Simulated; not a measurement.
# BaHCl: which structure is lowest, part 3 of 3

Which of 2 starting structures gives the lowest energy for BaHCl? Each is relaxed alike.

DFT PBE, scalar-relativistic, plane waves, PAW.

### Step 7. Rough relaxation on the coarse mesh (candidate B)

File input.yaml:

```yaml
crystal:
  lattice:
    - [4.9223975067, 0.0, 0.0]
    - [0.0, 4.9223975067, 0.0]
    - [0.0, 0.0, 6.7942121584]
  atoms:
    - { symbol: Ba, position: [0.0, 0.5, 0.2148469509] }
    - { symbol: Ba, position: [0.5, 0.0, 0.7851530491] }
    - { symbol: H, position: [0.5, 0.5, 0.0] }
    - { symbol: H, position: [0.0, 0.0, 0.0] }
    - { symbol: Cl, position: [0.5, 0.5, 0.5] }
    - { symbol: Cl, position: [0.0, 0.0, 0.5] }
basis:
  ecutwfc: 420
kpoints:
  mp_grid: { grid: [4, 4, 4] }
hamiltonian:
  xc: pbe
scf:
  occupations: { method: gaussian, width: 0.1 }
  lower_state_search: "off"
output:
  forces: true
  stress: true
  eigenvalues: true
relax:
  adjacent_minimum: "off"
  f_tol: 0.04
  max_steps: 70
  cell: { stress_tol: 0.4 }
```

Command:

```sh
$ dft run input.yaml --threads 1 --pin off --max-ram 2560MiB --backend cpu --events-out ev --progress --plain --runs-dir out
```

Log, cut to the lines that bear on the results:

```text
Warning: RAYON_NUM_THREADS=1 ignored (pool sized by the plan → 1); use --threads N
[...]
Pseudopotentials: kind: paw
Pseudopotential: Ba, paw, valence charge 10, recommended cutoff 420 eV (normal), Ba.paw
Pseudopotential: H, paw, valence charge 1, recommended cutoff 420 eV (normal), H.paw
Pseudopotential: Cl, paw, valence charge 7, recommended cutoff 420 eV (normal), Cl.paw
Functional definition: PBE
[...]
Crystal: 6 atoms, lattice volume = 164.624 Å³
[...]
  cell:  # Å, volume = 164.6237 Å³
    - [4.9223975067, 0.0, 0.0]
    - [0.0, 4.9223975067, 0.0]
    - [0.0, 0.0, 6.7942121584]
  atoms:
    - { symbol: Ba, position: [0.0, 0.49999999999999994, 0.2148469509] }
    - { symbol: Ba, position: [0.49999999999999994, 0.0, 0.7851530491] }
    - { symbol: H, position: [0.49999999999999994, 0.49999999999999994, 0.0] }
    - { symbol: H, position: [0.0, 0.0, 0.0] }
    - { symbol: Cl, position: [0.49999999999999994, 0.49999999999999994, 0.5] }
    - { symbol: Cl, position: [0.0, 0.0, 0.5] }
```

It took 11 s on 1 thread of Arm Neoverse V1, shared host; peak memory 0.41 GiB.

Step by step:

| step | E - E(step 1) (eV/cell) | largest force component (eV/Å) | pressure (GPa) | volume (Å³) |
| --- | --- | --- | --- | --- |
| 1 | 0.0000 | 0.0147 | -0.03 | 164.62 |
| 2 | 0.0000 | 0.0146 | -0.03 | 164.62 |

Step 1 is the start. Step 2 repeats the geometry before it on a plane-wave basis chosen anew for that cell, so its energy need not be comparable with the rows above.

|  | before | after | change |
| --- | --- | --- | --- |
| a (Å) | 4.922 | 4.922 | 0.0 % |
| b (Å) | 4.922 | 4.922 | 0.0 % |
| c (Å) | 6.794 | 6.794 | 0.0 % |
| volume (Å³/atom) | 27.44 | 27.44 | 0.0 % |
| shortest distance (Å) | 2.862 | 2.862 | 0.0 % |
| space group (0.01 Å) | P4/nmm | P4/nmm | same |

Forces and stress were held to the start's 16 operations: a distortion of lower symmetry was not tested.

### Step 8. Relaxing cell and atoms (candidate B)

Edit input.yaml of step 7 so:

```diff
@@ -15,3 +15,3 @@
 kpoints:
-  mp_grid: { grid: [4, 4, 4] }
+  mp_grid: { grid: [6, 6, 4] }
 hamiltonian:
@@ -19,4 +19,3 @@
 scf:
-  occupations: { method: gaussian, width: 0.1 }
-  lower_state_search: "off"
+  occupations: { method: gaussian, width: 0.02 }
 output:
@@ -27,4 +26,4 @@
   adjacent_minimum: "off"
-  f_tol: 0.04
-  max_steps: 70
-  cell: { stress_tol: 0.4 }
+  f_tol: 0.01
+  max_steps: 80
+  cell: { stress_tol: 0.05 }
```

Command:

```sh
$ dft run input.yaml --threads 1 --pin off --max-ram 2560MiB --backend cpu --events-out ev --progress --plain --runs-dir out
```

Log:

```text
Warning: RAYON_NUM_THREADS=1 ignored (pool sized by the plan → 1); use --threads N
Engine: dft, aarch64-unknown-linux-gnu
Pseudopotentials: kind: paw
Pseudopotential: Ba, paw, valence charge 10, recommended cutoff 420 eV (normal), Ba.paw
Pseudopotential: H, paw, valence charge 1, recommended cutoff 420 eV (normal), H.paw
Pseudopotential: Cl, paw, valence charge 7, recommended cutoff 420 eV (normal), Cl.paw
Functional definition: PBE
  parameter kappa = 0.804
  parameter beta = 0.06672455060314922
  exchange = pbe_x(kappa = kappa, mu = beta*pi^2/3)
  correlation = pbe_c(beta = beta)
Crystal: 6 atoms, lattice volume = 164.624 Å³
Basis set: ecut = 420 eV, 3235 PW (Γ), exchange–correlation on 72×72×96 points (8 copies of the dense FFT grid, shifted against one another)
Bands: 24, of which v1, the nominal top of the filled ones, is band 18 counted from 1 (17 counted from 0)
Symmetry: 16 space group operations
Space group: P4/nmm (ITA 129), of the structure as read, at distance tolerance 5.5e-5 Å
k-points: 30 of 144
Non-local potential: Ba, projectors of the file, l = 0: 3, l = 1: 2, l = 2: 2, l = 3: 2
Non-local potential: H, projectors of the file, l = 0: 2, l = 1: 1
Non-local potential: Cl, projectors of the file, l = 0: 2, l = 1: 2, l = 2: 2
PAW form: soft (Blöchl's): semilocal exchange-correlation on the pseudo side does not see the compensation charge
PAW one-centre angular grid: Ba, 194 points (default); XC on 64 Gauss nodes
PAW one-centre angular grid: H, 110 points (default); XC on 64 Gauss nodes
PAW one-centre angular grid: Cl, 110 points (default); XC on 64 Gauss nodes
Initial density: superposition of atomic densities (neutral atoms: chi_scale 0, normalization atom), corrected by the library's trained network
Initial wavefunctions: pseudopotential atomic-orbital guess
Functional: x = pbe(κ = 0.804, μ = 0.2195149727645171), c = pbe(β = 0.06672455060314922)
SCF iter   1: F=—  HF=-14098.784525 eV  |F-HF|=—  |Δ(HF+E_count)|=         —  Δρ=1.19e-3  dr2=5.48e-3  ethr=1.77e-3  ⟨swp⟩=11.0  Hψ=4685  notcnv=0
preconditioner: auto → Resta (q_TF=auto, 2.118 Å⁻¹)  ε∞=2.9  [insulator: Δε(μ)=3.079 eV  Ē_g=11.912 eV  σ=0.020 eV  W_gap=1.00  n_scr=28 (ndim 8)  ℏωp=16.4 eV  f_vac=0.074  D(μ)=0.00/eV (n_scr^D=0)  ε∞_Penn≈2.9]
SCF iter   2: F=—  HF=-14098.785700 eV  |F-HF|=—  |Δ(HF+E_count)|=   1.17e-3  Δρ=6.41e-4  dr2=1.40e-3  ethr=1.52e-5  ⟨swp⟩=2.7  Hψ=1490  notcnv=0  defer=52
SCF iter   3: F=—  HF=-14098.786517 eV  |F-HF|=—  |Δ(HF+E_count)|=   8.17e-4  Δρ=2.63e-4  dr2=2.87e-4  ethr=3.89e-6  ⟨swp⟩=2.5  Hψ=1214  notcnv=0  defer=52
SCF iter   4: F=—  HF=-14098.786801 eV  |F-HF|=—  |Δ(HF+E_count)|=   2.84e-4  Δρ=9.45e-5  dr2=3.07e-5  ethr=7.98e-7  ⟨swp⟩=2.0  Hψ=1032  notcnv=0  defer=52
SCF iter   5: F=—  HF=-14098.786857 eV  |F-HF|=—  |Δ(HF+E_count)|=   5.68e-5  Δρ=1.90e-5  dr2=7.08e-7  ethr=8.52e-8  ⟨swp⟩=2.1  Hψ=1132  notcnv=0  defer=52
SCF iter   6: F=-14098.786861 eV  HF=-14098.786861 eV  |F-HF|=8.83e-8  |Δ(HF+E_count)|=   3.33e-6  Δρ=3.67e-6  dr2=4.47e-8  ethr=2.78e-10  ⟨swp⟩=10.5  Hψ=3924  notcnv=0
SCF 1 converged in 6 iterations: F = -14098.786861 eV  dr2 = 4.47e-8
relax step   1: F+E_penalty+E_count = -14098.78686089 eV  Δ(F+E_penalty+E_count) = +0.000e0 eV  max|allowed force component| = 1.477e-2 eV/Å  Δτ_max = 0.0000 Å  P = -0.029 GPa  Ω = 164.624 Å³  (6 SCF iters, dr2 threshold 1.00e-7 eV, accepted)
Crystal: 6 atoms, lattice volume = 164.551 Å³
Initial density: handed on by an earlier stage of this run
Initial wavefunctions: those handed on with the density
iter 1 solved again at ethr=1.85e-7 eV; its pass at ethr=3.10e-3 eV (dr2=6.66e-5 eV) is discarded
SCF iter   1: F=—  HF=-14098.786859 eV  |F-HF|=—  |Δ(HF+E_count)|=         —  Δρ=1.85e-4  dr2=7.77e-5  ethr=1.85e-7  ⟨swp⟩=2.6  Hψ=4541  notcnv=0
preconditioner: auto → Resta (q_TF=auto, 2.118 Å⁻¹)  ε∞=2.9  [insulator: Δε(μ)=3.086 eV  Ē_g=11.912 eV  σ=0.020 eV  W_gap=1.00  n_scr=28 (ndim 8)  ℏωp=16.4 eV  f_vac=0.079  D(μ)=0.00/eV (n_scr^D=0)  ε∞_Penn≈2.9]
SCF iter   2: F=—  HF=-14098.786844 eV  |F-HF|=—  |Δ(HF+E_count)|=   1.51e-5  Δρ=9.62e-5  dr2=1.76e-5  ethr=1.85e-7  ⟨swp⟩=2.7  Hψ=1134  notcnv=0
SCF iter   3: F=—  HF=-14098.786847 eV  |F-HF|=—  |Δ(HF+E_count)|=   2.97e-6  Δρ=1.73e-5  dr2=5.82e-7  ethr=4.90e-8  ⟨swp⟩=2.3  Hψ=1126  notcnv=0
SCF iter   4: F=—  HF=-14098.786846 eV  |F-HF|=—  |Δ(HF+E_count)|=   5.64e-7  Δρ=4.47e-6  dr2=5.01e-8  ethr=1.62e-9  ⟨swp⟩=2.2  Hψ=1045  notcnv=0
SCF iter   5: F=-14098.786847 eV  HF=-14098.786847 eV  |F-HF|=6.58e-9  |Δ(HF+E_count)|=   6.04e-8  Δρ=1.18e-6  dr2=3.35e-9  ethr=3.79e-11  ⟨swp⟩=5.8  Hψ=3258  notcnv=0
SCF 2 converged in 5 iterations: F = -14098.786847 eV  dr2 = 3.35e-9
relax step   2: F+E_penalty+E_count = -14098.78684654 eV  Δ(F+E_penalty+E_count) = +1.436e-5 eV  max|allowed force component| = 2.322e-2 eV/Å  Δτ_max = 0.0053 Å  P = +0.014 GPa  Ω = 164.551 Å³  energy of the carried Pulay correction = +1.020e-5 eV  (5 SCF iters, dr2 threshold 1.36e-8 eV, rejected (line search))
Crystal: 6 atoms, lattice volume = 164.548 Å³
iter 1 solved again at ethr=9.48e-8 eV; its pass at ethr=3.10e-3 eV (dr2=3.41e-5 eV) is discarded
SCF iter   1: F=—  HF=-14098.786932 eV  |F-HF|=—  |Δ(HF+E_count)|=         —  Δρ=1.31e-4  dr2=4.04e-5  ethr=9.48e-8  ⟨swp⟩=2.2  Hψ=4299  notcnv=0
preconditioner: auto → Resta (q_TF=auto, 2.118 Å⁻¹)  ε∞=2.9  [insulator: Δε(μ)=3.093 eV  Ē_g=11.903 eV  σ=0.020 eV  W_gap=1.00  n_scr=28 (ndim 8)  ℏωp=16.4 eV  f_vac=0.080  D(μ)=0.00/eV (n_scr^D=0)  ε∞_Penn≈2.9]
SCF iter   2: F=—  HF=-14098.786924 eV  |F-HF|=—  |Δ(HF+E_count)|=   8.14e-6  Δρ=6.60e-5  dr2=8.69e-6  ethr=9.48e-8  ⟨swp⟩=2.2  Hψ=1118  notcnv=0
SCF iter   3: F=—  HF=-14098.786925 eV  |F-HF|=—  |Δ(HF+E_count)|=   8.62e-7  Δρ=1.10e-5  dr2=1.75e-7  ethr=2.42e-8  ⟨swp⟩=2.0  Hψ=1134  notcnv=0
SCF iter   4: F=—  HF=-14098.786927 eV  |F-HF|=—  |Δ(HF+E_count)|=   2.25e-6  Δρ=1.80e-6  dr2=7.32e-9  ethr=4.87e-10  ⟨swp⟩=2.1  Hψ=1149  notcnv=0
SCF iter   5: F=—  HF=-14098.786927 eV  |F-HF|=—  |Δ(HF+E_count)|=   1.89e-8  Δρ=6.39e-7  dr2=1.02e-9  ethr=2.03e-11  ⟨swp⟩=2.0  Hψ=1200  notcnv=0
SCF iter   6: F=-14098.786927 eV  HF=-14098.786927 eV  |F-HF|=6.91e-11  |Δ(HF+E_count)|=   1.51e-9  Δρ=1.05e-7  dr2=2.92e-11  ethr=1.00e-12  ⟨swp⟩=3.3  Hψ=3162  notcnv=0
SCF 3 converged in 6 iterations: F = -14098.786927 eV  dr2 = 2.92e-11
relax step   3: F+E_penalty+E_count = -14098.78692678 eV  Δ(F+E_penalty+E_count) = -6.589e-5 eV  max|allowed force component| = 1.163e-3 eV/Å  Δτ_max = 0.0017 Å  P = -0.007 GPa  Ω = 164.548 Å³  energy of the carried Pulay correction = +1.069e-5 eV  (6 SCF iters, accepted)
Initial wavefunctions: pseudopotential atomic-orbital guess (no wavefunctions were taken with the density)
iter 1 solved again at ethr=1.93e-6 eV; its pass at ethr=3.10e-3 eV (dr2=6.93e-4 eV) is discarded
SCF iter   1: F=—  HF=-14098.786912 eV  |F-HF|=—  |Δ(HF+E_count)|=         —  Δρ=2.82e-6  dr2=1.54e-8  ethr=1.93e-6  ⟨swp⟩=3.2  Hψ=6372  notcnv=0
eigensolver tolerance schedule: the retry pair's looser diagonalisation over-reported the residual by 44951.92 of it (diagonalisation noise at an unbounded share of the residual, at the tolerance the schedule requests for it); recorded, not acted on — ethr = c·dr2/N_el stays at c = 1.0e-1
preconditioner: auto → Resta (q_TF=auto, 2.118 Å⁻¹)  ε∞=2.9  [insulator: Δε(μ)=3.092 eV  Ē_g=11.904 eV  σ=0.020 eV  W_gap=1.00  n_scr=28 (ndim 8)  ℏωp=16.4 eV  f_vac=0.079  D(μ)=0.00/eV (n_scr^D=0)  ε∞_Penn≈2.9]
SCF iter   2: F=—  HF=-14098.786909 eV  |F-HF|=—  |Δ(HF+E_count)|=   2.76e-6  Δρ=2.05e-6  dr2=8.72e-9  ethr=4.28e-11  ⟨swp⟩=3.3  Hψ=1742  notcnv=0
SCF iter   3: F=—  HF=-14098.786909 eV  |F-HF|=—  |Δ(HF+E_count)|=   1.60e-9  Δρ=1.24e-6  dr2=2.76e-9  ethr=2.42e-11  ⟨swp⟩=2.0  Hψ=955  notcnv=0
SCF iter   4: F=-14098.786909 eV  HF=-14098.786909 eV  |F-HF|=8.91e-11  |Δ(HF+E_count)|=  2.04e-10  Δρ=2.09e-7  dr2=3.24e-11  ethr=1.00e-12  ⟨swp⟩=4.5  Hψ=3547  notcnv=0
SCF 4 converged in 4 iterations: F = -14098.786909 eV  dr2 = 3.24e-11
relax step   4: F+E_penalty+E_count = -14098.78690880 eV  Δ(F+E_penalty+E_count) = +1.798e-5 eV  max|allowed force component| = 1.160e-3 eV/Å  Δτ_max = 0.0000 Å  P = -0.007 GPa  Ω = 164.548 Å³  stress off target by 2.23e-2 GPa  SCF on the basis re-selected at this cell (its energy is not comparable with the rows above)  (4 SCF iters)
basis re-selected at this cell: Δ(F+E_penalty+E_count) = +1.798e-5 eV, ΔP = -0.000 GPa vs the last step (what re-selecting the basis moved, of the pressure what is left beyond the Pulay correction that the steps carried, after the strain that the cell walked since its last selection, with what the two solves' SCF thresholds leave and, on support functions, any second-order correction that the steps lacked; it is no measure of the basis error at this ecutwfc). This SCF's stress stands 2.23e-2 GPa from its target on what of the cell is left free (relax.cell.stress_tol is 5.00e-2 GPa) and its largest allowed force component is 1.16e-3 eV/Å (relax.f_tol is 1.00e-2 eV/Å): within both
SCF converged after 4 iterations
Free energy (F): -14098.786909 eV
Harris-Foulkes:  -14098.786909 eV  (|F-HF|=8.91e-11)
Internal energy: -14098.786909 eV  (E = F + TS)
E sigma→0 (E₀):  -14098.786909 eV
Fermi energy:    5.337940 eV
--- Per-component energies (eV) ---
  E_band       = -191.948104
  E_kinetic    = 685.753036
  E_local      = -1323.768085  (includes V_loc(G=0)·N_el)
  E_nonlocal   = 172.963482
  E_hartree    = 439.807412
  E_xc         = -569.875009
  E_vxc        = -540.255691  (∫ρ·V_xc dr)
  E_paw        = -11770.949841  (= ΣΔE_a)
  E_vpaw       = -66.253698  (= ΣTr[D̂ρ^β])
  E_aug_tail   = -0.002020  (compensation charges beyond the density's cutoff)
  E_ewald      = -1732.715883
  E_smearing   = -0.000000  (= −TS)
  E_closure    = 0.000000  (closes the sum)
  Σ components = -14098.786909   (vs F -14098.786909, Δ=0.00e0)
--- Forces (eV/Å), atoms counted from 1 ---
  atom   1  Ba     0.00000000    -0.00000000     0.00115958
  atom   2  Ba    -0.00000000     0.00000000    -0.00115958
  atom   3  H      0.00000000    -0.00000000    -0.00000000
  atom   4  H      0.00000000     0.00000000     0.00000000
  atom   5  Cl    -0.00000000     0.00000000     0.00000000
  atom   6  Cl     0.00000000    -0.00000000    -0.00000000
  max |Σ_I F_I| component: 1.73e-18 eV/Å
--- Stress (GPa, compression-positive) ---
        0.000680       0.000000      -0.000000
        0.000000       0.000680      -0.000000
       -0.000000      -0.000000      -0.022328
  P = ⅓ Tr σ = -0.0070 GPa (-0.070 kbar)
--- Band table (eV; the first three rows and the last of 30) ---
  k-point 0: bands = ["-22.4722", "-22.4406", "-10.6239", "-9.8883", "-7.6981", "-7.6981", "-7.6105", "-7.5631", "-7.5631", "-7.4395", "0.8182", "0.8182", "1.0443", "1.3501", "2.4040", "2.4040", "2.4254", "3.2849", "7.3193", "8.6640", "8.6640", "8.8393", "8.9026", "9.8479"]
  k-point 1: bands = ["-22.4686", "-22.4442", "-10.6230", "-9.8880", "-7.7155", "-7.6809", "-7.6809", "-7.5809", "-7.5809", "-7.3255", "0.8213", "0.8235", "0.8235", "1.2437", "2.3911", "2.3911", "2.7992", "3.5366", "7.1543", "8.5961", "8.5961", "8.9158", "8.9784", "9.1741"]
  k-point 2: bands = ["-22.4632", "-22.4496", "-10.6220", "-9.8877", "-7.7787", "-7.6523", "-7.6523", "-7.6103", "-7.6103", "-7.2534", "0.6543", "0.8288", "0.8288", "1.1529", "2.3782", "2.3782", "3.1466", "3.7920", "6.8839", "8.5563", "8.5563", "8.6045", "8.8658", "9.3677"]
  k-point 29: bands = ["-22.4452", "-22.4452", "-10.3684", "-10.3684", "-7.8305", "-7.8305", "-7.7203", "-7.7203", "-7.2974", "-7.2974", "0.6253", "0.6253", "1.5762", "1.5762", "2.5529", "2.5529", "3.2748", "3.2748", "6.9037", "6.9037", "9.9409", "9.9409", "9.9448", "9.9448"]
--- Relaxed structure (3 steps of the walk, 2 accepted, 1 SCFs on fresh bases) ---
  F+E_penalty+E_count = -14098.78690880 eV   max|allowed force component| = 1.160e-3 eV/Å   (the final SCF, on the basis selected at the relaxed cell)
  cell:  # Å, volume = 164.5476 Å³
    - [4.922871436599229, -1.7297619713035514e-34, -1.3513765400808995e-36]
    - [-1.7297619713035514e-34, 4.922871436599229, 1.0811012320647196e-35]
    - [-2.3315718881644936e-36, 1.492206008425276e-35, 6.789760339419421]
  atoms:
    - { symbol: Ba, position: [1.273627982269258e-36, 0.5, 0.21509061600579776] }
    - { symbol: Ba, position: [0.5, 1.6704779438076223e-51, 0.7849093839942022] }
    - { symbol: H, position: [0.5, 0.5, 2.066941515869693e-35] }
    - { symbol: H, position: [2.4963108452477405e-36, 2.4453657259569698e-36, -1.476386797049781e-35] }
    - { symbol: Cl, position: [0.5, 0.5, 0.49999999999999994] }
    - { symbol: Cl, position: [-1.7830791751769572e-36, -2.4453657259569698e-36, 0.49999999999999994] }
```

It took 32 s on 1 thread of Arm Neoverse V1, shared host; peak memory 0.44 GiB.

Relaxation path:

```
step  energy from step 1 (eV/cell)  largest force component (eV/Å)  pressure (GPa)  volume (Å³)
   1                        0.0000                          0.0148           -0.03       164.62
   2                        0.0000                          0.0232            0.01       164.55
   3                       -0.0001                          0.0012           -0.01       164.55
   4                        0.0000                          0.0012           -0.01       164.55
```

Step 1 is the start. Step 4 repeats the geometry before it on a plane-wave basis chosen anew for that cell, so its energy need not be comparable with the rows above. Step 2 was tried and not accepted.

|  | before | after | change |
| --- | --- | --- | --- |
| a (Å) | 4.922 | 4.923 | 0.0 % |
| b (Å) | 4.922 | 4.923 | 0.0 % |
| c (Å) | 6.794 | 6.790 | -0.1 % |
| volume (Å³/atom) | 27.44 | 27.42 | 0.0 % |
| shortest distance (Å) | 2.862 | 2.862 | 0.0 % |
| space group (0.01 Å) | P4/nmm | P4/nmm | same |

Forces and stress were held to the start's 16 operations: a distortion of lower symmetry was not tested.

### Step 9. Changed: basis.precision f64, n_extra_bands 16, eigensolver.kind davidson, chi_scale 0.0

File input.yaml:

```yaml
crystal:
  lattice:
    - [4.9228714366, 0.0, 0.0]
    - [0.0, 4.9228714366, 0.0]
    - [0.0, 0.0, 6.7897603394]
  atoms:
    - { symbol: Ba, position: [0.0, 0.5, 0.215090616] }
    - { symbol: Ba, position: [0.5, 0.0, 0.784909384] }
    - { symbol: H, position: [0.5, 0.5, 0.0] }
    - { symbol: H, position: [0.0, 0.0, 0.0] }
    - { symbol: Cl, position: [0.5, 0.5, 0.5] }
    - { symbol: Cl, position: [0.0, 0.0, 0.5] }
basis:
  ecutwfc: 420
  precision: f64
kpoints:
  mp_grid: { grid: [6, 6, 4] }
hamiltonian:
  xc: pbe
scf:
  occupations: { method: gaussian, width: 0.02 }
  n_extra_bands: 16
  eigensolver: { kind: davidson }
  initial_density: { chi_scale: 0.0 }
output:
  forces: true
  eigenvalues: true
  stress: true
```

Command:

```sh
$ dft run input.yaml --threads 1 --pin off --max-ram 2560MiB --backend cpu --events-out ev --progress --plain --runs-dir out
```

Log, cut to the lines that bear on the results:

```text
Warning: RAYON_NUM_THREADS=1 ignored (pool sized by the plan → 1); use --threads N
scf.n_extra_bands = 16 over 18 filled bands (N_el = 36.0): the run solves 34 bands
[...]
Pseudopotentials: kind: paw
Pseudopotential: Ba, paw, valence charge 10, recommended cutoff 420 eV (normal), Ba.paw
Pseudopotential: H, paw, valence charge 1, recommended cutoff 420 eV (normal), H.paw
Pseudopotential: Cl, paw, valence charge 7, recommended cutoff 420 eV (normal), Cl.paw
[...]
  atom   3  H      0.00000000     0.00000000    -0.00000000
  atom   4  H     -0.00000000     0.00000000     0.00000000
  atom   5  Cl     0.00000000     0.00000000     0.00000000
  atom   6  Cl     0.00000000     0.00000000    -0.00000000
[...]
--- Stress (GPa, compression-positive) ---
        0.000826       0.000000       0.000000
        0.000000       0.000826      -0.000000
        0.000000      -0.000000      -0.022186
  P = ⅓ Tr σ = -0.0068 GPa (-0.068 kbar)
--- Band table (eV; the first three rows and the last of 30) ---
[...]
```

Wall time 16 s (1 thread of Arm Neoverse V1, shared host); peak memory 0.41 GiB.

```tsv
run	ending	energy change	pressure (GPa)	gap (eV)	force (eV/Å)	cycles	time
step 8	converged	0	0.0	3.09	0.00	-	32 s
variant	converged	0.0 meV/atom	0.0	3.09	0.00	8	16 s
```

With the changed arithmetic precision, band count, solver and start the energy agrees within 0.5 meV/atom.

### Step 10. Results

The summary covers parts 1 to 3. Changes of volume or cell count from the first structure of part 1.

Formation energies count from the elements, computed with the same settings in runs not shown here.

| candidate | start | space group at the end | atoms | volume (Å³/atom) | energy above the lowest (meV/atom) | gap on the mesh (eV) | formation energy (eV/atom) |
| --- | --- | --- | --- | --- | --- | --- | --- |
| A | structure reported for this formula (P4/nmm, No. 129) | P4/nmm | 6 | 23.62 | 0.0 | 3.46 | -1.621 |
| B | TiNCl type (Pmmn, No. 59) | P4/nmm | 6 | 27.42 | 108.8 | 3.09 | -1.513 |

What this shows: A (P4/nmm) is lowest, 109 meV/atom under B. The ranking holds among these candidates alone. Candidate B ended in another space group than at the start: Pmmn to P4/nmm. With -1.62 eV/atom the lowest lies under the elements, which doesn't yet make it stable against other compounds of them.

The gaps are Kohn-Sham values of a semilocal functional, not quasiparticle or optical gaps. Such gaps usually fall short of the measured ones.
